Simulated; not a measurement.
# TaRh3 (Pm-3m): single point in Python

What energy and properties does TaRh3 (Pm-3m) have at the given structure? The task is a single point, for TaRh3 (Pm-3m).

Program: the Python package of the program. Level of theory: DFT LDA, plane waves, PAW. These are calculated values, not measurements.

**1. The structure**

It takes space group Pm-3m (No. 221, cubic). The conventional cell has a = 3.860 Å, b = 3.860 Å, c = 3.860 Å, α = 90.00°, β = 90.00°, γ = 90.00°. Around Ta (site symmetry m-3m) lie 12 Rh at 2.73 Å. Rh (site symmetry 4/mmm) has 4 Ta at 2.73 Å and 8 Rh at 2.73 Å as nearest neighbours.

No structure file is read: the coordinates are typed or built in the script.

**2. Script**

File scf_tarh3.py:

```python
'''SCF run for TaRh3.'''

from collections import Counter
from pathlib import Path
import json

import dft as az

structure = (
    az.Lattice.of((3.86, 0.0, 0.0), (0.0, 3.86, 0.0), (0.0, 0.0, 3.86))
    .atom('Ta', (0.0, 0.0, 0.0))
    .atom('Rh', (0.0, 0.5, 0.5))
    .atom('Rh', (0.5, 0.0, 0.5))
    .atom('Rh', (0.5, 0.5, 0.0))
)

# the calculation
setup = (
    structure.calculation()
    .functional('lda')
    .kpoints(6, 6, 6)
    .occupations('fermi_dirac', width=0.15)
    .populations()
)
out = setup.run(events_out='events.ndjson')
data = out.report
with open('events.ndjson') as stream:
    kinds = Counter(json.loads(line)['event'] for line in stream)
print('events:', {kind: kinds[kind] for kind in ('scf_iter', 'scf_done', 'notice', 'finished')})

print('%-22s %14.5f eV' % ('F = E - TS', data['free_energy_ev']))
print('%-22s %14.5f eV' % ('E', data['internal_energy_ev']))
print('%-22s %14.5f eV' % ('Harris-Foulkes', data['harris_foulkes_ev']))
print('%-22s %14.5f eV' % ('Fermi level', data['fermi_energy_ev']))

files = Path(out.write_results('tables'))
print((files / 'populations.tsv').read_text())

keep = ['free_energy_ev', 'energy_sigma0_ev', 'fermi_energy_ev', 'n_iterations', 'converged', 'magnetization_mub', 'n_kpoints']
with open('tarh3.json', 'w') as handle:
    json.dump({key: data[key] for key in keep}, handle, indent=1)
```

**3. Launch**

Run with:

```bash
$ python scf_tarh3.py
```

Log:

```text
DeckWarning: basis.ecutwfc = 420 eV, auto-derived from the records' recommended cutoffs: set by Ta (normal level)
events: {'scf_iter': 6, 'scf_done': 1, 'notice': 2, 'finished': 1}
F = E - TS               -28521.11921 eV
E                        -28520.93983 eV
Harris-Foulkes           -28521.11921 eV
Fermi level                  21.79130 eV
# site	symbol	l	j	q
# orbitals = lowdin
# n_electrons = 64.000000
# spilling = 0.006700
0	Ta	0_5S	-	1.952909
0	Ta	0_6S	-	0.942961
0	Ta	1_5P	-	5.988433
0	Ta	2_5D	-	3.847223
1	Rh	0_4S	-	1.984872
1	Rh	0_5S	-	0.772697
1	Rh	1_4P	-	5.990059
1	Rh	2_4D	-	8.198931
2	Rh	0_4S	-	1.984872
2	Rh	0_5S	-	0.772697
2	Rh	1_4P	-	5.990059
2	Rh	2_4D	-	8.198931
3	Rh	0_4S	-	1.984872
3	Rh	0_5S	-	0.772697
3	Rh	1_4P	-	5.990059
3	Rh	2_4D	-	8.198931
```

(Warnings from the package without file and line.)

Wall time 3.6 s (1 thread of Intel Xeon Platinum 8488C (Sapphire Rapids), shared host); peak memory 0.42 GiB.

It wrote tarh3.json:

```json
{
 "free_energy_ev": -28521.11921064224,
 "energy_sigma0_ev": -28521.02952260785,
 "fermi_energy_ev": 21.791300762327715,
 "n_iterations": 6,
 "converged": true,
 "magnetization_mub": 0.0,
 "n_kpoints": 20
}
```

Lines on the test bed's own set-up are left out of the output.

**4. What the engine kept of the run**

The report of the run holds:

```tsv
item	value
SCF cycles in all	6
k-points solved	20
plane waves	1141
bands	40
valence electrons	64
free energy (eV)	-28521.11921
Fermi level (eV)	21.791
lowest empty less highest filled level on the mesh, by band count (eV)	-1.984
```

**5. Again, from the shell**

The engine's input of that run, saved to a file, gives the whole log.

File input.yaml:

```yaml
crystal:
  lattice:
    - [3.86, 0.0, 0.0]
    - [0.0, 3.86, 0.0]
    - [0.0, 0.0, 3.86]
  atoms:
    - { symbol: Ta, position: [0.0, 0.0, 0.0] }
    - { symbol: Rh, position: [0.0, 0.5, 0.5] }
    - { symbol: Rh, position: [0.5, 0.0, 0.5] }
    - { symbol: Rh, position: [0.5, 0.5, 0.0] }
kpoints:
  mp_grid: { grid: [6, 6, 6] }
hamiltonian:
  xc: lda
scf:
  occupations: { method: fermi_dirac, width: 0.15 }
output:
  populations: true
```

Run with:

```bash
$ dft run input.yaml --threads 1 --pin off --max-ram 3072MiB --backend cpu --events-out ev --progress --plain --runs-dir out
```

Log:

```text
Warning: RAYON_NUM_THREADS=1 ignored (pool sized by the plan → 1); use --threads N
band count auto-derived: 40 (N_el = 64.0; filled up to band 32; 39 by the electrons, moments and atoms)
Engine: dft, x86_64-unknown-linux-gnu
Pseudopotentials: kind: paw
Pseudopotential: Ta, paw, valence charge 13, recommended cutoff 420 eV (normal), Ta.paw
Pseudopotential: Rh, paw, valence charge 17, recommended cutoff 420 eV (normal), Rh.paw
Functional definition: SPW92
  exchange = slater_x
  correlation = pw_c
Crystal: 4 atoms, lattice volume = 57.512 Å³
Basis set: ecut = 420 eV, 1141 PW (Γ)
Bands: 40, of which v1, the nominal top of the filled ones, is band 32 counted from 1 (31 counted from 0)
Symmetry: 48 space group operations
Space group: Pm-3m (ITA 221), of the structure as read, at distance tolerance 3.9e-5 Å
k-points: 20 of 216
Non-local potential: Ta, projectors of the file, l = 0: 3, l = 1: 2, l = 2: 2, l = 3: 1
Non-local potential: Rh, projectors of the file, l = 0: 3, l = 1: 2, l = 2: 2, l = 3: 1
PAW form: soft (Blöchl's): semilocal exchange-correlation on the pseudo side does not see the compensation charge
PAW frozen core: Ta, regenerated for the run's functional, and the local potential with it (the file was generated under x = pbe(κ = 0.804, μ = 0.2195149727645171), c = pbe(β = 0.06672455060314922))
PAW frozen core: Rh, regenerated for the run's functional, and the local potential with it (the file was generated under x = pbe(κ = 0.804, μ = 0.2195149727645171), c = pbe(β = 0.06672455060314922))
PAW one-centre angular grid: Ta, 590 points (default); XC on 64 Gauss nodes
PAW one-centre angular grid: Rh, 590 points (default); XC on 64 Gauss nodes
Initial density: superposition of atomic densities (neutral atoms: chi_scale 0, normalization atom), corrected by the library's trained network
Initial wavefunctions: pseudopotential atomic-orbital guess
Functional: x = slater, c = lda
SCF iter   1: F=—  HF=-28521.133730 eV  |F-HF|=—  |Δ(HF+E_count)|=         —  Δρ=1.22e-2  dr2=1.14e-1  ethr=1.77e-3  ⟨swp⟩=5.5  Hψ=2779  notcnv=0
preconditioner: auto → Kerker (q_TF=auto, 2.777 Å⁻¹)  [metal: Δε(μ)=0.043 eV  Ē_g=6.289 eV  σ=0.150 eV  W_gap=0.07  n_scr=18 (ndim 8)  ℏωp=27.7 eV  f_vac=0.000  D(μ)=2.33/eV (n_scr^D=18)]
SCF iter   2: F=—  HF=-28521.123586 eV  |F-HF|=—  |Δ(HF+E_count)|=   1.01e-2  Δρ=6.07e-3  dr2=2.98e-2  ethr=1.78e-4  ⟨swp⟩=1.0  Hψ=960  notcnv=0
SCF iter   3: F=—  HF=-28521.119393 eV  |F-HF|=—  |Δ(HF+E_count)|=   4.19e-3  Δρ=9.56e-4  dr2=9.00e-4  ethr=4.65e-5  ⟨swp⟩=1.1  Hψ=803  notcnv=0
SCF iter   4: F=—  HF=-28521.119216 eV  |F-HF|=—  |Δ(HF+E_count)|=   1.76e-4  Δρ=2.04e-4  dr2=3.79e-5  ethr=1.41e-6  ⟨swp⟩=2.3  Hψ=1074  notcnv=0
SCF iter   5: F=—  HF=-28521.119211 eV  |F-HF|=—  |Δ(HF+E_count)|=   5.35e-6  Δρ=3.80e-5  dr2=2.86e-7  ethr=5.93e-8  ⟨swp⟩=1.6  Hψ=887  notcnv=0
SCF iter   6: F=-28521.119211 eV  HF=-28521.119211 eV  |F-HF|=7.86e-9  |Δ(HF+E_count)|=   7.94e-8  Δρ=4.63e-6  dr2=1.28e-8  ethr=1.56e-10  ⟨swp⟩=4.3  Hψ=2266  notcnv=0
SCF 1 converged in 6 iterations: F = -28521.119211 eV  dr2 = 1.28e-8
SCF converged after 6 iterations
Free energy (F): -28521.119211 eV
Harris-Foulkes:  -28521.119211 eV  (|F-HF|=7.86e-9)
Internal energy: -28520.939835 eV  (E = F + TS)
E sigma→0 (E₀):  -28521.029523 eV
Entropy (-TS):   -0.179376 eV (-44.844 meV/atom)
Fermi energy:    21.791301 eV
--- Per-component energies (eV) ---
  E_band       = -355.140275
  E_kinetic    = 2088.680919
  E_local      = -5403.160944  (includes V_loc(G=0)·N_el)
  E_nonlocal   = 1099.065692
  E_hartree    = 1920.620432
  E_xc         = -880.886326
  E_vxc        = -1041.464273  (∫ρ·V_xc dr)
  E_paw        = -18539.811468  (= ΣΔE_a)
  E_vpaw       = -939.497735  (= ΣTr[D̂ρ^β])
  E_aug_tail   = 0.002382  (compensation charges beyond the density's cutoff)
  E_ewald      = -8807.576872
  E_core_change = 2.126349  (= ΣΔE_core)
  E_smearing   = -0.179376  (= −TS)
  E_closure    = 0.000000  (closes the sum)
  Σ components = -28521.119211   (vs F -28521.119211, Δ=0.00e0)
--- Band table (eV; the first three rows and the last of 20) ---
  k-point 0: bands = ["-56.6530", "-56.5580", "-56.5580", "-46.4898", "-24.7889", "-24.7889", "-24.7889", "-24.5567", "-24.5567", "-24.5567", "-24.3306", "-24.3306", "-24.3306", "-12.9501", "-12.9501", "-12.9501", "13.5067", "15.5902", "15.5902", "15.9117", "16.1918", "16.1918", "16.1918", "19.2009", "19.2009", "19.2009", "21.2668", "21.2668", "22.2491", "22.7737", "22.7737", "22.7737", "24.9355", "24.9355", "25.1183", "25.1183", "25.1183", "26.3099", "26.3099", "26.3099"]
  k-point 1: bands = ["-56.6474", "-56.5635", "-56.5579", "-46.4899", "-24.7720", "-24.7720", "-24.7620", "-24.5622", "-24.5622", "-24.5587", "-24.3591", "-24.3421", "-24.3421", "-12.9666", "-12.9539", "-12.9539", "13.8962", "15.8279", "15.8730", "16.1425", "16.3527", "16.4504", "16.4504", "18.9526", "19.3733", "19.3733", "20.9910", "21.3182", "21.7656", "21.7656", "21.9589", "22.7746", "23.4805", "24.3823", "24.3823", "24.6379", "24.9814", "26.2641", "27.6457", "27.6457"]
  k-point 2: bands = ["-56.6328", "-56.5780", "-56.5577", "-46.4902", "-24.7305", "-24.7305", "-24.6918", "-24.5801", "-24.5801", "-24.5626", "-24.4325", "-24.3656", "-24.3656", "-12.9993", "-12.9616", "-12.9616", "14.9300", "16.2993", "16.5842", "16.7350", "16.8080", "17.2023", "17.2023", "18.3271", "19.6365", "19.6365", "20.2983", "20.2983", "20.3282", "21.0628", "21.3428", "21.5333", "22.7764", "23.1904", "23.1904", "24.0034", "24.1026", "26.1844", "29.8169", "29.8169"]
  k-point 19: bands = ["-56.5890", "-56.5890", "-56.5890", "-46.4890", "-24.8559", "-24.7977", "-24.7977", "-24.7977", "-24.4080", "-24.4080", "-24.4080", "-24.3048", "-24.3048", "-12.9701", "-12.9701", "-12.9701", "15.6143", "15.9225", "15.9225", "15.9225", "18.7041", "18.7041", "18.7041", "19.2597", "19.2597", "19.2597", "19.5230", "19.5230", "22.3367", "22.3367", "22.3367", "22.5040", "22.6798", "22.6798", "22.6798", "24.5841", "24.5841", "24.5841", "25.4051", "25.4051"]
--- Löwdin populations: 4 sites ---
  site symbol       q [e]
     0     Ta     12.7315
     1     Rh     16.9466
     2     Rh     16.9466
     3     Rh     16.9466
  spilling = 0.006700 (of n_electrons = 64.000000)
```

Wall time 2.3 s (1 thread of Intel Xeon Platinum 8488C (Sapphire Rapids), shared host); peak memory 0.46 GiB.

Script and command line differ by 0.000 meV in the energy.

**6. Results**

| quantity | value |
| --- | --- |
| free energy | -28521.1192 eV (-7130.2798 eV/atom) |
| gap on the mesh | none |

What this shows: The mesh shows no gap. For a metal this k-point mesh is coarse: on a finer one energies can move by several to tens of meV an atom and pressures by half a GPa or more, differences at one mesh by less. Only differences from the Fermi energy are physical; the zero of the scale is a convention. Spin-orbit coupling, which matters for elements this heavy, is left out.
